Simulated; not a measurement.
# CH7BGaOP: single points with varied inputs

Aim: run CH7BGaOP under a spread of inputs, and see what each costs and gives.

Program: an electronic-structure code, Gaussian basis. Level of theory: the settings change from run to run. These are calculated values, not measurements.

## 1. The molecule

An earlier PBE0-D4 in a triple-zeta def2 set relaxation fixed the geometry.

SMILES `[CH3][Ga]([PH2])[BH]O`, 12 atoms, charge 0, spin multiplicity 1.

Atoms are counted from 1 here; the program's logs count them from 0.

Bond lengths: C1–Ga2 1.978 Å, C1–H6 1.093 Å, C1–H7 1.090 Å, C1–H8 1.094 Å, Ga2–P3 2.333 Å, Ga2–B4 2.104 Å, P3–H9 1.420 Å, P3–H10 1.419 Å, B4–O5 1.355 Å, B4–H11 1.209 Å, O5–H12 0.962 Å. Angles: Ga2–C1–H6 110.5°, Ga2–C1–H7 112.5°, Ga2–C1–H8 109.4°, H6–C1–H7 108.8°, H6–C1–H8 107.0°, H7–C1–H8 108.5°, C1–Ga2–P3 115.0°, C1–Ga2–B4 125.5°, P3–Ga2–B4 119.3°, Ga2–P3–H9 95.2°, Ga2–P3–H10 96.5°, H9–P3–H10 95.0°, Ga2–B4–O5 118.7°, Ga2–B4–H11 123.1°, O5–B4–H11 118.2°, B4–O5–H12 113.7°.

## 2. SPW92/cc-pVTZ-DK

Options: multiplicity 3, high accuracy.

Contents of in.yaml:

```yaml
crystal:
  periodic: [false, false, false]
  atoms:
    - {symbol: C, position_ang: [-1.376070, 0.473384, 1.456240]}
    - {symbol: Ga, position_ang: [0.060412, -0.158229, 0.252555]}
    - {symbol: P, position_ang: [2.125622, -0.503313, 1.280936]}
    - {symbol: B, position_ang: [-0.186364, -0.696439, -1.766210]}
    - {symbol: O, position_ang: [-0.073812, 0.264909, -2.714596]}
    - {symbol: H, position_ang: [-2.223194, -0.217485, 1.436215]}
    - {symbol: H, position_ang: [-1.037877, 0.585312, 2.486803]}
    - {symbol: H, position_ang: [-1.744560, 1.441547, 1.104598]}
    - {symbol: H, position_ang: [2.120540, 0.725052, 1.992794]}
    - {symbol: H, position_ang: [2.921724, -0.021857, 0.209517]}
    - {symbol: H, position_ang: [-0.404567, -1.830329, -2.125954]}
    - {symbol: H, position_ang: [-0.181863, -0.062532, -3.612918]}
basis:
  gaussian: {orbitals: cc-pVTZ-DK}
magnetization: {spin_polarized: true, initial_magnetization: 2}
hamiltonian: {xc: {name: SPW92}}
accuracy: high
```

Run with:

```console
> dft run in.yaml --threads 4 --pin off --events-out ev --progress --plain --max-ram 10444MiB
```

Log:

```text
Functional definition: SPW92
  name "SPW92"
  cite "Dirac, Proc. Camb. Phil. Soc. 26, 376 (1930) doi:10.1017/S0305004100016108"
  cite "Slater, Phys. Rev. 81, 385 (1951) doi:10.1103/PhysRev.81.385"
  cite "Perdew & Wang, Phys. Rev. B 45, 13244 (1992) doi:10.1103/PhysRevB.45.13244"
  exchange = slater_x
  correlation = pw_c
4704 factors; integrals over basis functions are off by at most 1.7e-8 eV
mean field evaluation 1: about -65906.6260 eV, gradient 7.0e1 eV
mean field evaluation 2: about -65607.9913 eV, gradient 1.8e2 eV
mean field evaluation 4: about -65924.7012 eV, gradient 2.3e1 eV
mean field evaluation 8: about -65928.9862 eV, gradient 2.7e0 eV
mean field evaluation 16: about -65929.0572 eV, gradient 1.4e-2 eV
mean field evaluation 32: about -65929.0572 eV, gradient 1.3e-7 eV
mean field evaluation 64: about -65928.9177 eV, gradient 3.1e-8 eV
mean field -65929.05715317 eV, -2422.8481620592 hartree, gradient 5.5e-8 eV, S^2 2.003075; 6 other end points of the search recorded, 0 dependent functions left out
reference -65929.05715777 eV, -2422.8481622281 hartree; 37, 35 occupied and 228, 230 virtual orbitals, 4704 factors
Total energy: -65929.05715777 eV, -2422.8481622281 hartree
Relativity: scalar
```

Run time: 9.5 s. Hardware: 4 threads of AMD EPYC 9B45, shared host; peak memory 2.1 GiB.

⟨S²⟩ 2.003.

## 3. B97M-V/aug-pcseg-2

This run has charge -1, multiplicity 2, restricted open-shell orbitals, atoms shaken by 0.08 Å, a point charge of 2.00 e beside it, high accuracy.

Contents of in.yaml:

```yaml
crystal:
  periodic: [false, false, false]
  atoms:
    - {symbol: C, position_ang: [-1.345343, 0.535916, 1.461681]}
    - {symbol: Ga, position_ang: [0.075258, -0.127693, 0.143344]}
    - {symbol: P, position_ang: [2.128954, -0.436783, 1.393477]}
    - {symbol: B, position_ang: [-0.268240, -0.683740, -1.821845]}
    - {symbol: O, position_ang: [-0.107661, 0.216869, -2.638585]}
    - {symbol: H, position_ang: [-2.119217, -0.265377, 1.390157]}
    - {symbol: H, position_ang: [-0.997781, 0.754763, 2.557934]}
    - {symbol: H, position_ang: [-1.718494, 1.499243, 1.135741]}
    - {symbol: H, position_ang: [2.137718, 0.764150, 1.959096]}
    - {symbol: H, position_ang: [2.829607, -0.025746, 0.044015]}
    - {symbol: H, position_ang: [-0.430234, -1.845260, -2.154309]}
    - {symbol: H, position_ang: [-0.193619, 0.019245, -3.601598]}
basis:
  gaussian: {orbitals: aug-pcseg-2, point_charges: [{charge: 2.00, position_ang: [7.442, 0.675, 0.436]}]}
total_charge: -1
magnetization: {spin_polarized: false, initial_magnetization: 1}
hamiltonian: {xc: {name: B97M-V}}
accuracy: high
output: {forces: true}
```

Launched as before.

Log (excerpt; [...] marks lines left out):

```text
Functional definition: B97M-V
  name "B97M-V"
  cite "Mardirossian & Head-Gordon, J. Chem. Phys. 142, 074111 (2015) doi:10.1063/1.4907719"
  cite "Becke, J. Chem. Phys. 107, 8554 (1997) doi:10.1063/1.475007"
  cite "Vydrov & Van Voorhis, J. Chem. Phys. 133, 244103 (2010) doi:10.1063/1.3521275"
  # Of w^i u^j: cxij and so on, Table III.
[...]
  gx(w, u) = cx00 + cx01*u + cx02*u^2 + (cx10 + cx11*u)*w
  gss(w, u) = css00 + css02*u^2 + css10*w + (css32*w^3 + css42*w^4)*u^2
  gos(w, u) = cos00 + cos01*u + cos03*u^3 + cos10*w + cos32*w^3*u^2
[...]
      + integral(e_c_pw_mod_opposite_spin*gos(b97_w_opposite, b97_u_opposite)) + vv10(b, c)
6126 factors; integrals over basis functions are off by at most 4.4e-9 eV
[...]
mean field -65541.61151998 eV, -2408.6097976593 hartree, gradient 7.6e-8 eV, S^2 0.750000; 6 other end points of the search recorded, 0 dependent functions left out
[...]
Atom 2 at     2.128954    -0.436783     1.393477 Å, force     1.721980    -1.809465    -3.432933 eV/Å
Atom 3 at    -0.268240    -0.683740    -1.821845 Å, force     0.398737    -5.644797     4.317577 eV/Å
Atom 4 at    -0.107661     0.216869    -2.638585 Å, force     0.563588     5.010614    -6.100142 eV/Å
Atom 5 at    -2.119217    -0.265377     1.390157 Å, force     0.504864     0.791333     0.421239 eV/Å
Atom 6 at    -0.997781     0.754763     2.557934 Å, force    -0.648222    -0.898804    -2.124005 eV/Å
Atom 7 at    -1.718494     1.499243     1.135741 Å, force    -0.379433    -0.102164    -0.326396 eV/Å
Atom 8 at     2.137718     0.764150     1.959096 Å, force    -0.088120     2.422021     0.725326 eV/Å
Atom 9 at     2.829607    -0.025746     0.044015 Å, force     0.767695     0.097574     2.406366 eV/Å
Atom 10 at    -0.430234    -1.845260    -2.154309 Å, force    -0.319465     0.329279     0.195667 eV/Å
Atom 11 at    -0.193619     0.019245    -3.601598 Å, force     0.065770     0.297123     1.166714 eV/Å
Dipole moment:    -7.209105    -0.394889    -0.894799 e Å
```

Run time: 8.3 min. Hardware: 4 threads of AMD EPYC 9B45, shared host; peak memory 7.9 GiB.

Largest force 7.914 eV/Å.

## 4. SVWN5/cc-pVTZ

Options: charge -1, multiplicity 2, atoms shaken by 0.08 Å.

Contents of in.yaml:

```yaml
crystal:
  periodic: [false, false, false]
  atoms:
    - {symbol: C, position_ang: [-1.425045, 0.460052, 1.469148]}
    - {symbol: Ga, position_ang: [-0.004997, -0.134046, 0.279785]}
    - {symbol: P, position_ang: [2.293133, -0.533941, 1.295200]}
    - {symbol: B, position_ang: [-0.227267, -0.737201, -1.727795]}
    - {symbol: O, position_ang: [-0.034341, 0.285244, -2.716924]}
    - {symbol: H, position_ang: [-2.359812, -0.247535, 1.293610]}
    - {symbol: H, position_ang: [-0.998412, 0.547964, 2.603562]}
    - {symbol: H, position_ang: [-1.835207, 1.525491, 0.941551]}
    - {symbol: H, position_ang: [2.170923, 0.740148, 2.000703]}
    - {symbol: H, position_ang: [2.978862, 0.020880, 0.177533]}
    - {symbol: H, position_ang: [-0.260135, -1.741912, -2.149776]}
    - {symbol: H, position_ang: [-0.185664, -0.020987, -3.502979]}
basis:
  gaussian: {orbitals: cc-pVTZ}
total_charge: -1
magnetization: {spin_polarized: true, initial_magnetization: 1}
hamiltonian: {xc: {name: SVWN5}}
output: {forces: true}
```

Same command.

Log (excerpt; [...] marks lines left out):

```text
Functional definition: SVWN5
  name "SVWN5"
  cite "Dirac, Proc. Camb. Phil. Soc. 26, 376 (1930) doi:10.1017/S0305004100016108"
  cite "Slater, Phys. Rev. 81, 385 (1951) doi:10.1103/PhysRev.81.385"
  cite "Vosko, Wilk & Nusair, Can. J. Phys. 58, 1200 (1980) doi:10.1139/p80-159"
[...]
1591 factors; their error is unknown
[...]
mean field -65394.01477766 eV, -2403.1857174236 hartree, gradient 1.4e-5 eV, S^2 0.751249; 5 other end points of the search recorded, 0 dependent functions left out
[...]
reference -65394.01482426 eV, -2403.1857191362 hartree; 37, 36 occupied and 228, 229 virtual orbitals, 1591 factors
Total energy: -65394.01482426 eV, -2403.1857191362 hartree
Atom 0 at    -1.425045     0.460052     1.469148 Å, force    -1.600627     1.477292     0.387776 eV/Å
Atom 1 at    -0.004997    -0.134046     0.279785 Å, force     0.915793    -0.567329    -1.223750 eV/Å
Atom 2 at     2.293133    -0.533941     1.295200 Å, force    -0.905259    -0.002232     0.456858 eV/Å
Atom 3 at    -0.227267    -0.737201    -1.727795 Å, force     0.767148     4.333985     1.239452 eV/Å
Atom 4 at    -0.034341     0.285244    -2.716924 Å, force     0.734649     2.551517     8.323671 eV/Å
Atom 5 at    -2.359812    -0.247535     1.293610 Å, force     1.781979     1.150591     0.882165 eV/Å
Atom 6 at    -0.998412     0.547964     2.603562 Å, force    -1.492037     0.036607    -2.374819 eV/Å
Atom 7 at    -1.835207     1.525491     0.941551 Å, force     1.055046    -2.258579     1.725516 eV/Å
Atom 8 at     2.170923     0.740148     2.000703 Å, force     0.148653    -0.312560    -0.263400 eV/Å
Atom 9 at     2.978862     0.020880     0.177533 Å, force    -0.034153     0.236191    -0.109556 eV/Å
Atom 10 at    -0.260135    -1.741912    -2.149776 Å, force     0.011508    -3.562325    -1.311052 eV/Å
Atom 11 at    -0.185664    -0.020987    -3.502979 Å, force    -1.382697    -3.083159    -7.732860 eV/Å
Dipole moment:    -0.297081     0.164867    -0.129763 e Å
```

Run time: 3.3 s. Hardware: 4 threads of AMD EPYC 9B45, shared host; peak memory 0.92 GiB.

Largest force 8.737 eV/Å, ⟨S²⟩ 0.751.

## 5. wB97X/6-31G*

Set apart from the defaults: charge +1, multiplicity 2, finite nuclei.

Contents of in.yaml:

```yaml
crystal:
  periodic: [false, false, false]
  atoms:
    - {symbol: C, position_ang: [-1.376070, 0.473384, 1.456240]}
    - {symbol: Ga, position_ang: [0.060412, -0.158229, 0.252555]}
    - {symbol: P, position_ang: [2.125622, -0.503313, 1.280936]}
    - {symbol: B, position_ang: [-0.186364, -0.696439, -1.766210]}
    - {symbol: O, position_ang: [-0.073812, 0.264909, -2.714596]}
    - {symbol: H, position_ang: [-2.223194, -0.217485, 1.436215]}
    - {symbol: H, position_ang: [-1.037877, 0.585312, 2.486803]}
    - {symbol: H, position_ang: [-1.744560, 1.441547, 1.104598]}
    - {symbol: H, position_ang: [2.120540, 0.725052, 1.992794]}
    - {symbol: H, position_ang: [2.921724, -0.021857, 0.209517]}
    - {symbol: H, position_ang: [-0.404567, -1.830329, -2.125954]}
    - {symbol: H, position_ang: [-0.181863, -0.062532, -3.612918]}
basis:
  gaussian: {orbitals: "6-31G*", nuclear_model: gaussian}
total_charge: 1
magnetization: {spin_polarized: true, initial_magnetization: 1}
hamiltonian: {xc: {name: wB97X}}
```

Launched as before.

Log (excerpt; [...] marks lines left out):

```text
Functional definition: wB97X
  name "wB97X"
  cite "Chai & Head-Gordon, J. Chem. Phys. 128, 084106 (2008) doi:10.1063/1.2834918"
  cite "Becke, J. Chem. Phys. 107, 8554 (1997) doi:10.1063/1.475007"
[...]
  # The coefficients of nought are those of the uniform gas.
[...]
      + exact_x_lr(omega)
[...]
      + integral(e_c_pw_opposite_spin*poly(b97_u_opposite, 1, cos1, cos2, cos3, cos4))
1108 factors; integrals over basis functions are off by at most 7.7e-4 eV
328 factors; integrals over basis functions are off by at most 3.9e-6 eV
[...]
mean field -65525.73643808 eV, -2408.0263991600 hartree, gradient 3.9e-5 eV, S^2 0.771752; 2 other end points of the search recorded, 0 dependent functions left out
reference -65525.73640420 eV, -2408.0263979149 hartree; 36, 35 occupied and 77, 78 virtual orbitals, 1108 factors
Total energy: -65525.73640420 eV, -2408.0263979149 hartree
```

Wall time 4.1 s (4 threads of AMD EPYC 9B45, shared host); peak memory 0.6 GiB.

⟨S²⟩ 0.772.

## 6. wB97/cc-pVDZ

Set apart from the defaults: coordinates scaled by 0.96, finite nuclei, the search for lower states set to off.

Contents of in.yaml:

```yaml
crystal:
  periodic: [false, false, false]
  atoms:
    - {symbol: C, position_ang: [-1.321028, 0.454449, 1.397990]}
    - {symbol: Ga, position_ang: [0.057995, -0.151900, 0.242453]}
    - {symbol: P, position_ang: [2.040597, -0.483181, 1.229699]}
    - {symbol: B, position_ang: [-0.178909, -0.668582, -1.695561]}
    - {symbol: O, position_ang: [-0.070859, 0.254312, -2.606012]}
    - {symbol: H, position_ang: [-2.134267, -0.208785, 1.378766]}
    - {symbol: H, position_ang: [-0.996362, 0.561899, 2.387331]}
    - {symbol: H, position_ang: [-1.674778, 1.383885, 1.060414]}
    - {symbol: H, position_ang: [2.035718, 0.696050, 1.913082]}
    - {symbol: H, position_ang: [2.804855, -0.020983, 0.201137]}
    - {symbol: H, position_ang: [-0.388384, -1.757116, -2.040916]}
    - {symbol: H, position_ang: [-0.174588, -0.060030, -3.468401]}
basis:
  gaussian: {orbitals: cc-pVDZ, nuclear_model: gaussian}
hamiltonian: {xc: {name: wB97}}
scf: {lower_state_search: off}
output: {forces: true}
```

Same command.

Log (excerpt; [...] marks lines left out):

```text
Functional definition: wB97
  name "wB97"
  cite "Chai & Head-Gordon, J. Chem. Phys. 128, 084106 (2008) doi:10.1063/1.2834918"
  cite "Becke, J. Chem. Phys. 107, 8554 (1997) doi:10.1063/1.475007"
[...]
  # The coefficients of nought are those of the uniform gas.
[...]
      + integral(e_c_pw_opposite_spin*poly(b97_u_opposite, 1, cos1, cos2, cos3, cos4))
[...]
1515 factors; their error is unknown
489 factors; integrals over basis functions are off by at most 1.9e-5 eV
[...]
mean field -65543.81374095 eV, -2408.6907277871 hartree, gradient 8.6e-6 eV, S^2 0.000000; 0 other end points of the search recorded, 0 dependent functions left out
[...]
reference -65543.81372978 eV, -2408.6907273767 hartree; 36, 36 occupied and 86, 86 virtual orbitals, 1515 factors
Total energy: -65543.81372978 eV, -2408.6907273767 hartree
[...]
Atom 4 at    -0.070859     0.254312    -2.606012 Å, force     0.556227     3.267468    -0.152827 eV/Å
Atom 5 at    -2.134267    -0.208785     1.378766 Å, force    -1.669293    -1.324602    -0.034821 eV/Å
Atom 6 at    -0.996362     0.561899     2.387331 Å, force     0.627268     0.242222     2.063737 eV/Å
Atom 7 at    -1.674778     1.383885     1.060414 Å, force    -0.757447     1.881968    -0.657071 eV/Å
Atom 8 at     2.035718     0.696050     1.913082 Å, force     0.029394     1.363251     0.920754 eV/Å
Atom 9 at     2.804855    -0.020983     0.201137 Å, force     1.001659     0.466267    -1.226135 eV/Å
Atom 10 at    -0.388384    -1.757116    -2.040916 Å, force    -0.302451    -1.558705    -0.437423 eV/Å
Atom 11 at    -0.174588    -0.060030    -3.468401 Å, force    -0.274329    -0.780132    -2.419357 eV/Å
Dipole moment:    -0.274882     0.121006    -0.501107 e Å
Checks for a lower state left out: stability, starts, cluster_reference, orbital_swaps, neighbouring_geometries, increment
```

It took 1.2 s on 4 threads of AMD EPYC 9B45, shared host.

Largest force 3.318 eV/Å, dipole 2.81 D.

(Part 1 of 2 ends here.)
